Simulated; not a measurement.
Wanted: the native input for a run.

- Task: band structure
- Functional: LDA
- Potentials or basis: built-in PAW
- Cutoff: 420 eV (not typed: the program's choice for these potentials)
- k mesh: 5 × 5 × 5
- Occupations: fermi-dirac, width 0.05 eV
- Spin: spin-orbit coupling, no magnetisation
- Path: [["G", "X", "M", "G", "R", "X"], ["M", "R"]]
- Points for each segment of the path: 14

Crystal: HfPbO3.

```
Pb Hf O
1.0
     4.15548    0.00000    0.00000
     0.00000    4.15548    0.00000
     0.00000    0.00000    4.15548
Pb Hf O
1 1 3
Direct
  0.00000 0.00000 0.00000
  0.50000 0.50000 0.50000
  0.50000 0.50000 0.00000
  0.50000 0.00000 0.50000
  0.00000 0.50000 0.50000
```

The cell comes from a database or a generator and needn't be the stable form of this composition.

One way to write it, as run:

input.yaml

```yaml
crystal:
  lattice:
    - [4.155481, 0.0, 0.0]
    - [0.0, 4.155481, 0.0]
    - [0.0, 0.0, 4.155481]
  atoms:
    - { symbol: Pb, position: [0.0, 0.0, 0.0] }
    - { symbol: Hf, position: [0.5, 0.5, 0.5] }
    - { symbol: O, position: [0.5, 0.5, 0.0] }
    - { symbol: O, position: [0.5, 0.0, 0.5] }
    - { symbol: O, position: [0.0, 0.5, 0.5] }
hamiltonian:
  xc: lda
  pseudopotentials: { kind: paw_fr }
magnetization:
  noncollinear: true
  spin_orbit: true
kpoints:
  mp_grid: { grid: [5, 5, 5] }
  band_path:
    path:
      - [[0.0, 0.0, 0.0], [0.0, 0.5, 0.0], [0.5, 0.5, 0.0], [0.0, 0.0, 0.0], [0.5, 0.5, 0.5], [0.0, 0.5, 0.0]]
      - [[0.5, 0.5, 0.0], [0.5, 0.5, 0.5]]
    npoints: 14
scf:
  occupations: { method: fermi_dirac, width: 0.05 }
  n_extra_bands: 12
output:
  forces: true
  stress: true
  eigenvalues: true
  fatbands: true
```

Potentials or basis: built-in PAW.

Command:

```sh
$ dft run input.yaml --threads 2 --pin off --max-ram 5632MiB --backend cpu --events-out ev --progress --plain --runs-dir out
```

It gave:

- Pressure: -9.1 GPa
- Band gap along the path: 1.98 eV, indirect (least direct gap 2.00 eV)

Caveat: the pressure holds a Pulay correction of +0.7 GPa for the finite cutoff; the PAW data sets come from PBE, with cores solved anew for the run's functional, which leaves a small shift of forces and pressure.

Wall time 49 s on 2 threads of AMD EPYC 7R32 (Zen 2), on a shared host, peak memory 0.84 GiB.
